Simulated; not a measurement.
# Sc3Al: a test of stability by relaxation

Aim: for Sc3Al, disturb the structure and relax it again.

Program: an electronic-structure code. Level of theory: DFT r2SCAN, scalar-relativistic, plane waves, PAW. These are calculated values, not measurements.

2 further runs of the same task are left out: 2 set aside as unsound or not needed. Runs told in other sessions of the task aren't counted.

## 1. The system as given

Symmetry: Pm-3m, No. 221, cubic system. The conventional cell has a = 4.427 Å, b = 4.427 Å, c = 4.427 Å, α = 90.00°, β = 90.00°, γ = 90.00°. Around Sc (site symmetry 4/mmm) lie 8 Sc at 3.13 Å and 4 Al at 3.13 Å. Al (site symmetry m-3m) has 12 Sc at 3.13 Å in its first shell of neighbours.

Coordinates:

```
Sc Al
1.0
     4.42690    0.00000    0.00000
     0.00000    4.42690    0.00000
     0.00000    0.00000    8.85381
Sc Al
6 2
Direct
  0.50000 0.00000 0.25000
  0.50000 0.00000 0.75000
  0.00000 0.50000 0.25000
  0.00000 0.50000 0.75000
  0.50000 0.50000 0.50000
  0.50000 0.50000 0.00000
  0.00000 0.00000 0.50000
  0.00000 0.00000 0.00000
```

It goes back to an entry of the Materials Project, which need not be the stable form.

It is built from the cell relaxed beforehand with the same method (21.69 Å³/atom).

## 2. The undisturbed cell

Contents of input.yaml:

```yaml
crystal:
  lattice:
    - [4.4269043432, 0.0, 0.0]
    - [0.0, 4.4269043432, 0.0]
    - [0.0, 0.0, 8.8538086865]
  atoms:
    - { symbol: Sc, position: [0.5, 0.0, 0.25] }
    - { symbol: Sc, position: [0.5, 0.0, 0.75] }
    - { symbol: Sc, position: [0.0, 0.5, 0.25] }
    - { symbol: Sc, position: [0.0, 0.5, 0.75] }
    - { symbol: Sc, position: [0.5, 0.5, 0.5] }
    - { symbol: Sc, position: [0.5, 0.5, 0.0] }
    - { symbol: Al, position: [0.0, 0.0, 0.5] }
    - { symbol: Al, position: [0.0, 0.0, 0.0] }
basis:
  ecutwfc: 500
kpoints:
  mp_grid: { grid: [8, 8, 4] }
hamiltonian:
  xc: r2scan
scf:
  occupations: { method: gaussian, width: 0.15 }
output:
  forces: true
  stress: true
  eigenvalues: true
```

Started as:

```sh
> dft run input.yaml --threads 2 --pin off --max-ram 5120MiB --backend cpu --events-out ev --progress --plain --runs-dir out
```

The log of the run, shortened:

```text
Warning: RAYON_NUM_THREADS=2 ignored (pool sized by the plan → 2); use --threads N
[...]
Pseudopotentials: kind: paw
Pseudopotential: Sc, paw, valence charge 11, recommended cutoff 500 eV (meta_gga), Sc.paw
Pseudopotential: Al, paw, valence charge 3, recommended cutoff 500 eV (meta_gga), Al.paw
Functional definition: r2SCAN
[...]
Crystal: 8 atoms, lattice volume = 173.512 Å³
Basis set: ecut = 500 eV, 4373 PW (Γ), exchange–correlation on 144×144×288 points (64 copies of the dense FFT grid, shifted against one another)
Bands: 44, of which v1, the nominal top of the filled ones, is band 36 counted from 1 (35 counted from 0)
Symmetry: 32 space group operations
Space group: Pm-3m (ITA 221), of the structure as read, at distance tolerance 5.6e-5 Å
k-points: 45 of 256
[...]
SCF iter   1: F=—  HF=-13926.334999 eV  |F-HF|=—  |Δ(HF+E_count)|=         —  Δρ=1.03e-2  dr2=2.51e-1  dr2_τ=2.87e-2  ethr=1.77e-3  ⟨swp⟩=6.5  Hψ=8182  notcnv=0
[...]
SCF iter   8: F=-13926.460131 eV  HF=-13926.460131 eV  |F-HF|=5.26e-8  |Δ(HF+E_count)|=   1.47e-7  Δρ=4.24e-6  dr2=6.19e-8  dr2_τ=6.09e-10  ethr=1.39e-10  ⟨swp⟩=4.0  Hψ=6770  notcnv=0
[...]
SCF converged after 8 iterations
Free energy (F): -13926.460131 eV
[...]
E sigma→0 (E₀):  -13926.392160 eV
Entropy (-TS):   -0.135942 eV (-16.993 meV/atom)
Fermi energy:    9.572181 eV
[...]
--- Forces (eV/Å), atoms counted from 1 ---
  atom   1  Sc     0.00000000     0.00000000     0.00000000
  atom   2  Sc     0.00000000     0.00000000     0.00000000
  atom   3  Sc     0.00000000     0.00000000     0.00000000
  atom   4  Sc     0.00000000     0.00000000     0.00000000
  atom   5  Sc    -0.00000000    -0.00000000    -0.00000000
  atom   6  Sc    -0.00000000    -0.00000000    -0.00000000
  atom   7  Al    -0.00000000    -0.00000000     0.00000000
  atom   8  Al     0.00000000    -0.00000000     0.00000000
[...]
--- Stress (GPa, compression-positive) ---
        0.054342       0.000000       0.000000
        0.000000       0.054342       0.000000
        0.000000       0.000000       0.054272
  P = ⅓ Tr σ = 0.0543 GPa (0.543 kbar)
--- Band table (eV; the first three rows and the last of 45) ---
[...]
```

It took 16 s on 2 threads of Intel Xeon Platinum 8488C (Sapphire Rapids), shared host; peak memory 1.1 GiB.

The cell is repeated 2 times, 8 atoms in all. Reference values: F = -13926.4601 eV; pressure 0.05 GPa; largest force 0.000 eV/Å; gap on the mesh none (metal).

## 3. Breaking the symmetry

All atoms moved at random, sigma 0.1 Å a component, cell strained at random, sigma 0.01. Displacements in the unstrained cell, with the mean shift removed:

```tsv
atom	ux (Å)	uy (Å)	uz (Å)
Sc1	-0.072	-0.001	-0.063
Sc2	0.027	0.039	0.064
Sc3	-0.083	0.036	-0.256
Sc4	0.172	0.018	-0.024
Sc5	0.097	0.016	-0.025
Sc6	0.061	-0.066	0.036
Al7	-0.204	-0.084	0.232
Al8	0.002	0.041	0.037
```

Strain (xx, yy, zz, yz, xz, xy; engineering shear): (0.0031, -0.0042, 0.0060, -0.0319, 0.0136, 0.0014).

## 4. The disturbed cell, one point

Contents of input.yaml:

```yaml
crystal:
  lattice:
    - [4.4406538199, 0.00312692, 0.0301541265]
    - [0.00312692, 4.4084569267, -0.0706038901]
    - [0.060308253, -0.1412077802, 8.9071095161]
  atoms:
    - { symbol: Sc, position: [0.4836710836, -0.0001226936, 0.242928394] }
    - { symbol: Sc, position: [0.5062003217, 0.0088868079, 0.7571751781] }
    - { symbol: Sc, position: [-0.0186910805, 0.5080714451, 0.221043326] }
    - { symbol: Sc, position: [0.0387697261, 0.5039795872, 0.7472645585] }
    - { symbol: Sc, position: [0.5218150977, 0.5037069538, 0.4971221531] }
    - { symbol: Sc, position: [0.5138419021, 0.4850631847, 0.0040770183] }
    - { symbol: Al, position: [-0.0460954271, -0.0188806701, 0.5262406516] }
    - { symbol: Al, position: [0.0004883764, 0.0092953851, 0.0041487204] }
basis:
  ecutwfc: 500
kpoints:
  mp_grid: { grid: [8, 8, 4] }
hamiltonian:
  xc: r2scan
scf:
  occupations: { method: gaussian, width: 0.15 }
output:
  forces: true
  stress: true
  eigenvalues: true
```

Started as:

```sh
> dft run input.yaml --threads 2 --pin off --max-ram 5120MiB --backend cpu --events-out ev --progress --plain --runs-dir out
```

The log of the run, shortened:

```text
Warning: RAYON_NUM_THREADS=2 ignored (pool sized by the plan → 2); use --threads N
[...]
[... 4 set-up lines as earlier in the session ...]
[...]
Crystal: 8 atoms, lattice volume = 174.317 Å³
Basis set: ecut = 500 eV, 4411 PW (Γ), exchange–correlation on 144×144×288 points (64 copies of the dense FFT grid, shifted against one another)
Bands: 44, of which v1, the nominal top of the filled ones, is band 36 counted from 1 (35 counted from 0)
Symmetry: 1 space group operations
Space group: P1 (ITA 1), of the structure as read, at distance tolerance 5.6e-5 Å
k-points: 132 of 256 (time reversal used)
[...]
SCF converged after 10 iterations
Free energy (F): -13925.800351 eV
[...]
E sigma→0 (E₀):  -13925.735892 eV
Entropy (-TS):   -0.128918 eV (-16.115 meV/atom)
Fermi energy:    9.486663 eV
[...]
--- Forces (eV/Å), atoms counted from 1 ---
  atom   1  Sc     0.09963756     0.01846286     0.37144289
  atom   2  Sc     0.15982198    -0.36280210    -0.09766282
  atom   3  Sc     0.41679352     0.03582789     1.12477891
  atom   4  Sc    -1.07004992    -0.04316991     0.46679729
  atom   5  Sc    -0.49443394    -0.18508895    -0.01675457
  atom   6  Sc    -0.34157475     0.44838060    -0.41340346
  atom   7  Al     1.15351216     0.39395357    -1.05659583
  atom   8  Al     0.07630515    -0.30558458    -0.37860530
[...]
--- Stress (GPa, compression-positive) ---
        0.508065       0.202646      -0.532374
        0.202646       2.204586       1.523783
       -0.532374       1.523783       0.719948
  P = ⅓ Tr σ = 1.1442 GPa (11.442 kbar)
--- Band table (eV; the first three rows and the last of 132) ---
[...]
```

Run time: 65 s. Hardware: 2 threads of Intel Xeon Platinum 8488C (Sapphire Rapids), shared host; peak memory 1.4 GiB.

(Part 1 of 2 ends here.)
